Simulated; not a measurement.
# TiO: tests of the settings

The task, for TiO: see how the k-point mesh moves the results.

Method: DFT PBEsol, scalar-relativistic, plane waves, PAW.

1 further run of the same task is left out (set aside as unsound or not needed). Runs told in other sessions of the task aren't counted.

### 1 The system as given

It takes space group P-62m (No. 189, hexagonal). Conventional cell: a = 4.989 Å, b = 4.989 Å, c = 2.873 Å, α = 90.00°, β = 90.00°, γ = 120.00°. Around Ti (site symmetry -6) lie 6 O at 2.10 Å. Ti (site symmetry -62m) is surrounded by 3 O at 1.97 Å. O (site symmetry m2m) is surrounded by 5 Ti at 1.97 to 2.10 Å.

Coordinates:

```
Ti O
1.0
     4.98909    0.00000    0.00000
    -2.49454    4.32068    0.00000
     0.00000    0.00000    2.87331
Ti O
3 3
Direct
  0.66667 0.33333 0.50000
  0.33333 0.66667 0.50000
  0.00000 0.00000 0.00000
  0.60556 0.60556 0.00000
  0.39444 0.00000 0.00000
  0.00000 0.39444 0.00000
```

Source of the structure: the Materials Project (structure only). It is taken as it stands there.

### 2 The base run, which the others are set against

input.yaml reads:

```yaml
crystal:
  lattice:
    - [4.989087772, 0.0, 0.0]
    - [-2.494543886, 4.3206767523, 0.0]
    - [0.0, 0.0, 2.87331344]
  atoms:
    - { symbol: Ti, position: [0.66666667, 0.33333333, 0.5] }
    - { symbol: Ti, position: [0.33333333, 0.66666667, 0.5] }
    - { symbol: Ti, position: [0.0, 0.0, 0.0] }
    - { symbol: O, position: [0.60555924, 0.60555924, 0.0] }
    - { symbol: O, position: [0.39444076, 0.0, 0.0] }
    - { symbol: O, position: [0.0, 0.39444076, 0.0] }
basis:
  ecutwfc: 420
kpoints:
  mp_grid: { grid: [12, 12, 12] }
hamiltonian:
  xc: pbesol
scf:
  occupations: { method: gaussian, width: 0.1 }
output:
  forces: true
  stress: true
  eigenvalues: true
  populations: true
```


### 3 K-point mesh set to 1×1×1

input.yaml: that of step 2 with these lines changed.

```diff
@@ -6,4 +6,4 @@
   atoms:
-    - { symbol: Ti, position: [0.66666667, 0.33333333, 0.5] }
-    - { symbol: Ti, position: [0.33333333, 0.66666667, 0.5] }
+    - { symbol: Ti, position: [0.6666666667, 0.3333333333, 0.5] }
+    - { symbol: Ti, position: [0.3333333333, 0.6666666667, 0.5] }
     - { symbol: Ti, position: [0.0, 0.0, 0.0] }
@@ -15,3 +15,3 @@
 kpoints:
-  mp_grid: { grid: [12, 12, 12] }
+  mp_grid: { grid: [1, 1, 1] }
 hamiltonian:
@@ -24,2 +24 @@
   eigenvalues: true
-  populations: true
```

Started as:

```bash
> dft run input.yaml --threads 1 --pin off --max-ram 2560MiB --backend cpu --events-out ev --progress --plain --runs-dir out
```

What it wrote, cut to the lines that bear on the results:

```text
Warning: RAYON_NUM_THREADS=1 ignored (pool sized by the plan → 1); use --threads N
[...]
Pseudopotentials: kind: paw
Pseudopotential: Ti, paw, valence charge 12, recommended cutoff 420 eV (normal), Ti.paw
Pseudopotential: O, paw, valence charge 6, recommended cutoff 420 eV (normal), O.paw
Functional definition: PBEsol
[...]
Crystal: 6 atoms, lattice volume = 61.938 Å³
Basis set: ecut = 420 eV, 1251 PW (Γ), exchange–correlation on 72×72×40 points (8 copies of the dense FFT grid, shifted against one another)
Bands: 33, of which v1, the nominal top of the filled ones, is band 27 counted from 1 (26 counted from 0)
Symmetry: 12 space group operations
Space group: P-62m (ITA 189), of the structure as read, at distance tolerance 4.0e-5 Å
k-points: 1
[...]
SCF iter   1: F=—  HF=-9108.486536 eV  |F-HF|=—  |Δ(HF+E_count)|=         —  Δρ=5.06e-2  dr2=9.03e-1  ethr=1.77e-3  ⟨swp⟩=4.0  Hψ=129  notcnv=0
[...]
SCF iter   9: F=-9108.268252 eV  HF=-9108.268252 eV  |F-HF|=8.70e-9  |Δ(HF+E_count)|=   1.86e-8  Δρ=5.86e-6  dr2=2.04e-8  ethr=1.85e-10  ⟨swp⟩=9.0  Hψ=127  notcnv=0
[...]
SCF converged after 9 iterations
Free energy (F): -9108.268252 eV
[...]
E sigma→0 (E₀):  -9108.191665 eV
Entropy (-TS):   -0.153173 eV (-25.529 meV/atom)
Fermi energy:    15.197411 eV
[...]
--- Forces (eV/Å), atoms counted from 1 ---
  atom   1  Ti    -0.00000000    -0.00000000     0.00000000
  atom   2  Ti    -0.00000000     0.00000000     0.00000000
  atom   3  Ti     0.00000000     0.00000000     0.00000000
  atom   4  O      0.26437258     0.45790674     0.00000000
  atom   5  O     -0.52874516     0.00000000     0.00000000
  atom   6  O      0.26437258    -0.45790674     0.00000000
[...]
--- Stress (GPa, compression-positive) ---
        5.007661       0.000000       0.000000
        0.000000       5.007661       0.000000
        0.000000       0.000000      28.437179
  P = ⅓ Tr σ = 12.8175 GPa (128.175 kbar)
--- Band table (eV) ---
[...]
```

Wall time 1.3 s (1 thread of Intel Xeon at 2.50GHz (Skylake/Cascade Lake), shared host); peak memory 0.3 GiB.

Read-out: -1518.0319 eV/atom at zero smearing, pressure 12.82 GPa, largest force 0.529 eV/Å and no gap on the mesh.

### 4 K-point mesh set to 3×3×2

input.yaml: that of step 3 with these lines changed.

```diff
@@ -15,3 +15,3 @@
 kpoints:
-  mp_grid: { grid: [1, 1, 1] }
+  mp_grid: { grid: [3, 3, 2] }
 hamiltonian:
```

Started as:

```bash
> dft run input.yaml --threads 1 --pin off --max-ram 2560MiB --backend cpu --events-out ev --progress --plain --runs-dir out
```

What it wrote, cut to the lines that bear on the results:

```text
Warning: RAYON_NUM_THREADS=1 ignored (pool sized by the plan → 1); use --threads N
[...]
[... 4 set-up lines as earlier in the session ...]
[...]
Crystal: 6 atoms, lattice volume = 61.938 Å³
Basis set: ecut = 420 eV, 1251 PW (Γ), exchange–correlation on 72×72×40 points (8 copies of the dense FFT grid, shifted against one another)
Bands: 33, of which v1, the nominal top of the filled ones, is band 27 counted from 1 (26 counted from 0)
[... 2 set-up lines as earlier in the session ...]
k-points: 6 of 18 (time reversal used)
[...]
SCF iter   1: F=—  HF=-9113.361747 eV  |F-HF|=—  |Δ(HF+E_count)|=         —  Δρ=1.44e-2  dr2=1.09e-1  ethr=1.77e-3  ⟨swp⟩=4.5  Hψ=767  notcnv=0
[...]
SCF iter   7: F=-9113.337139 eV  HF=-9113.337139 eV  |F-HF|=2.90e-9  |Δ(HF+E_count)|=   1.55e-8  Δρ=3.77e-6  dr2=7.61e-9  ethr=1.85e-10  ⟨swp⟩=8.0  Hψ=742  notcnv=0
[...]
SCF converged after 7 iterations
Free energy (F): -9113.337139 eV
[...]
E sigma→0 (E₀):  -9113.336935 eV
Entropy (-TS):   -0.000406 eV (-0.068 meV/atom)
Fermi energy:    15.892791 eV
[...]
--- Forces (eV/Å), atoms counted from 1 ---
  atom   1  Ti     0.00000000     0.00000000     0.00000000
  atom   2  Ti     0.00000000     0.00000000     0.00000000
  atom   3  Ti    -0.00000000     0.00000000     0.00000000
  atom   4  O     -0.09938102    -0.17213298     0.00000000
  atom   5  O      0.19876204    -0.00000000     0.00000000
  atom   6  O     -0.09938102     0.17213298     0.00000000
[...]
--- Stress (GPa, compression-positive) ---
       -1.268331       0.000000       0.000000
        0.000000      -1.268331       0.000000
        0.000000       0.000000     -20.864814
  P = ⅓ Tr σ = -7.8005 GPa (-78.005 kbar)
--- Band table (eV; the first three rows and the last of 6) ---
[...]
```

It took 3.3 s on 1 thread of Intel Xeon at 2.50GHz (Skylake/Cascade Lake), shared host; peak memory 0.32 GiB.

This run gives -1518.8895 eV/atom at zero smearing, pressure -7.80 GPa, largest force 0.199 eV/Å and no gap on the mesh.

### 5 K-point mesh: 3×3×4

input.yaml: that of step 4 with these lines changed.

```diff
@@ -15,3 +15,3 @@
 kpoints:
-  mp_grid: { grid: [3, 3, 2] }
+  mp_grid: { grid: [3, 3, 4] }
 hamiltonian:
```

Started as:

```bash
> dft run input.yaml --threads 1 --pin off --max-ram 2560MiB --backend cpu --events-out ev --progress --plain --runs-dir out
```

What it wrote, cut to the lines that bear on the results:

```text
Warning: RAYON_NUM_THREADS=1 ignored (pool sized by the plan → 1); use --threads N
[...]
[... 4 set-up lines as earlier in the session ...]
[...]
Crystal: 6 atoms, lattice volume = 61.938 Å³
Basis set: ecut = 420 eV, 1251 PW (Γ), exchange–correlation on 72×72×40 points (8 copies of the dense FFT grid, shifted against one another)
Bands: 33, of which v1, the nominal top of the filled ones, is band 27 counted from 1 (26 counted from 0)
[... 2 set-up lines as earlier in the session ...]
k-points: 9 of 36 (time reversal used)
[...]
SCF iter   1: F=—  HF=-9112.822252 eV  |F-HF|=—  |Δ(HF+E_count)|=         —  Δρ=1.44e-2  dr2=9.39e-2  ethr=1.77e-3  ⟨swp⟩=4.4  Hψ=1146  notcnv=0
[...]
SCF iter   7: F=-9112.796474 eV  HF=-9112.796474 eV  |F-HF|=1.74e-8  |Δ(HF+E_count)|=   7.93e-9  Δρ=5.44e-6  dr2=2.47e-8  ethr=1.85e-10  ⟨swp⟩=8.2  Hψ=1127  notcnv=0
[...]
SCF converged after 7 iterations
Free energy (F): -9112.796474 eV
[...]
E sigma→0 (E₀):  -9112.796439 eV
Entropy (-TS):   -0.000071 eV (-0.012 meV/atom)
Fermi energy:    15.894741 eV
[...]
--- Forces (eV/Å), atoms counted from 1 ---
  atom   1  Ti    -0.00000000    -0.00000000     0.00000000
  atom   2  Ti     0.00000000    -0.00000000     0.00000000
  atom   3  Ti    -0.00000000     0.00000000     0.00000000
  atom   4  O      0.00645014     0.01117196     0.00000000
  atom   5  O     -0.01290027     0.00000000     0.00000000
  atom   6  O      0.00645014    -0.01117196     0.00000000
[...]
--- Stress (GPa, compression-positive) ---
       -5.517604       0.000000       0.000000
       -0.000000      -5.517604       0.000000
        0.000000       0.000000      -6.229065
  P = ⅓ Tr σ = -5.7548 GPa (-57.548 kbar)
--- Band table (eV; the first three rows and the last of 9) ---
[...]
```

Wall time 3.9 s (1 thread of Intel Xeon at 2.50GHz (Skylake/Cascade Lake), shared host); peak memory 0.32 GiB.

This run gives -1518.7994 eV/atom at zero smearing, pressure -5.75 GPa, largest force 0.013 eV/Å and no gap on the mesh.

### 6 K-point mesh set to 6×6×6

input.yaml: that of step 5 with these lines changed.

```diff
@@ -15,3 +15,3 @@
 kpoints:
-  mp_grid: { grid: [3, 3, 4] }
+  mp_grid: { grid: [6, 6, 6] }
 hamiltonian:
```

Started as:

```bash
> dft run input.yaml --threads 1 --pin off --max-ram 2560MiB --backend cpu --events-out ev --progress --plain --runs-dir out
```

What it wrote, cut to the lines that bear on the results:

```text
[...]
SCF converged after 7 iterations
Free energy (F): -9112.800638 eV
[...]
E sigma→0 (E₀):  -9112.798775 eV
Entropy (-TS):   -0.003727 eV (-0.621 meV/atom)
Fermi energy:    15.876189 eV
[...]
--- Forces (eV/Å), atoms counted from 1 ---
  atom   1  Ti     0.00000000     0.00000000     0.00000000
  atom   2  Ti     0.00000000    -0.00000000     0.00000000
  atom   3  Ti    -0.00000000     0.00000000     0.00000000
  atom   4  O      0.00846964     0.01466985     0.00000000
  atom   5  O     -0.01693929     0.00000000     0.00000000
  atom   6  O      0.00846964    -0.01466985     0.00000000
[...]
--- Stress (GPa, compression-positive) ---
       -5.398226       0.000000       0.000000
        0.000000      -5.398226       0.000000
        0.000000       0.000000      -6.458991
  P = ⅓ Tr σ = -5.7518 GPa (-57.518 kbar)
--- Band table (eV; the first three rows and the last of 28) ---
[...]
```

Run time: 8.5 s. Hardware: 1 thread of Intel Xeon at 2.50GHz (Skylake/Cascade Lake), shared host; peak memory 0.34 GiB.

Read-out: -1518.7998 eV/atom at zero smearing, pressure -5.75 GPa, largest force 0.017 eV/Å and no gap on the mesh.

### 7 K-point mesh set to 6×6×8

input.yaml: that of step 6 with these lines changed.

```diff
@@ -15,3 +15,3 @@
 kpoints:
-  mp_grid: { grid: [6, 6, 6] }
+  mp_grid: { grid: [6, 6, 8] }
 hamiltonian:
```

Started as:

```bash
> dft run input.yaml --threads 1 --pin off --max-ram 2560MiB --backend cpu --events-out ev --progress --plain --runs-dir out
```

What it wrote, cut to the lines that bear on the results:

```text
Warning: RAYON_NUM_THREADS=1 ignored (pool sized by the plan → 1); use --threads N
[...]
[... 4 set-up lines as earlier in the session ...]
[...]
Crystal: 6 atoms, lattice volume = 61.938 Å³
Basis set: ecut = 420 eV, 1251 PW (Γ), exchange–correlation on 72×72×40 points (8 copies of the dense FFT grid, shifted against one another)
Bands: 33, of which v1, the nominal top of the filled ones, is band 27 counted from 1 (26 counted from 0)
[... 2 set-up lines as earlier in the session ...]
k-points: 35 of 288 (time reversal used)
[...]
SCF iter   1: F=—  HF=-9112.824151 eV  |F-HF|=—  |Δ(HF+E_count)|=         —  Δρ=1.45e-2  dr2=9.35e-2  ethr=1.77e-3  ⟨swp⟩=4.5  Hψ=4467  notcnv=0
[...]
SCF iter   7: F=-9112.798823 eV  HF=-9112.798823 eV  |F-HF|=1.83e-8  |Δ(HF+E_count)|=   6.77e-8  Δρ=7.54e-6  dr2=4.42e-8  ethr=1.85e-10  ⟨swp⟩=8.7  Hψ=4605  notcnv=0
[...]
SCF converged after 7 iterations
Free energy (F): -9112.798823 eV
[...]
E sigma→0 (E₀):  -9112.796311 eV
Entropy (-TS):   -0.005024 eV (-0.837 meV/atom)
Fermi energy:    15.865075 eV
[...]
--- Forces (eV/Å), atoms counted from 1 ---
  atom   1  Ti     0.00000000     0.00000000     0.00000000
  atom   2  Ti     0.00000000     0.00000000     0.00000000
  atom   3  Ti    -0.00000000    -0.00000000     0.00000000
  atom   4  O      0.01118331     0.01937006     0.00000000
  atom   5  O     -0.02236662     0.00000000     0.00000000
  atom   6  O      0.01118331    -0.01937006     0.00000000
[...]
--- Stress (GPa, compression-positive) ---
       -5.303722      -0.000000       0.000000
       -0.000000      -5.303722       0.000000
        0.000000       0.000000      -6.650771
  P = ⅓ Tr σ = -5.7527 GPa (-57.527 kbar)
--- Band table (eV; the first three rows and the last of 35) ---
[...]
```

Wall time 12 s (1 thread of Intel Xeon at 2.50GHz (Skylake/Cascade Lake), shared host); peak memory 0.35 GiB.

This run gives -1518.7994 eV/atom at zero smearing, pressure -5.75 GPa, largest force 0.022 eV/Å and no gap on the mesh.

### 8 K-point mesh set to 6×6×10

input.yaml: that of step 7 with these lines changed.

```diff
@@ -15,3 +15,3 @@
 kpoints:
-  mp_grid: { grid: [6, 6, 8] }
+  mp_grid: { grid: [6, 6, 10] }
 hamiltonian:
```

Started as:

```bash
> dft run input.yaml --threads 1 --pin off --max-ram 2560MiB --backend cpu --events-out ev --progress --plain --runs-dir out
```

What it wrote, cut to the lines that bear on the results:

```text
Warning: RAYON_NUM_THREADS=1 ignored (pool sized by the plan → 1); use --threads N
[...]
[... 4 set-up lines as earlier in the session ...]
[...]
Crystal: 6 atoms, lattice volume = 61.938 Å³
Basis set: ecut = 420 eV, 1251 PW (Γ), exchange–correlation on 72×72×40 points (8 copies of the dense FFT grid, shifted against one another)
Bands: 33, of which v1, the nominal top of the filled ones, is band 27 counted from 1 (26 counted from 0)
[... 2 set-up lines as earlier in the session ...]
k-points: 42 of 360 (time reversal used)
[...]
SCF iter   1: F=—  HF=-9112.824852 eV  |F-HF|=—  |Δ(HF+E_count)|=         —  Δρ=1.45e-2  dr2=9.26e-2  ethr=1.77e-3  ⟨swp⟩=4.5  Hψ=5365  notcnv=0
[...]
SCF iter   7: F=-9112.799777 eV  HF=-9112.799777 eV  |F-HF|=2.25e-8  |Δ(HF+E_count)|=   6.72e-8  Δρ=7.69e-6  dr2=4.76e-8  ethr=1.85e-10  ⟨swp⟩=8.4  Hψ=5489  notcnv=0
[...]
SCF converged after 7 iterations
Free energy (F): -9112.799777 eV
[...]
E sigma→0 (E₀):  -9112.797378 eV
Entropy (-TS):   -0.004798 eV (-0.800 meV/atom)
Fermi energy:    15.921288 eV
[...]
--- Forces (eV/Å), atoms counted from 1 ---
  atom   1  Ti     0.00000000     0.00000000     0.00000000
  atom   2  Ti     0.00000000    -0.00000000     0.00000000
  atom   3  Ti    -0.00000000    -0.00000000     0.00000000
  atom   4  O      0.01631709     0.02826202     0.00000000
  atom   5  O     -0.03263418     0.00000000     0.00000000
  atom   6  O      0.01631709    -0.02826202     0.00000000
[...]
--- Stress (GPa, compression-positive) ---
       -5.080979      -0.000000       0.000000
        0.000000      -5.080979       0.000000
        0.000000       0.000000      -7.106118
  P = ⅓ Tr σ = -5.7560 GPa (-57.560 kbar)
--- Band table (eV; the first three rows and the last of 42) ---
[...]
```

It took 14 s on 1 thread of Intel Xeon at 2.50GHz (Skylake/Cascade Lake), shared host; peak memory 0.36 GiB.

This run gives -1518.7996 eV/atom at zero smearing, pressure -5.76 GPa, largest force 0.033 eV/Å and no gap on the mesh.

(Part 1 of 2 ends here.)
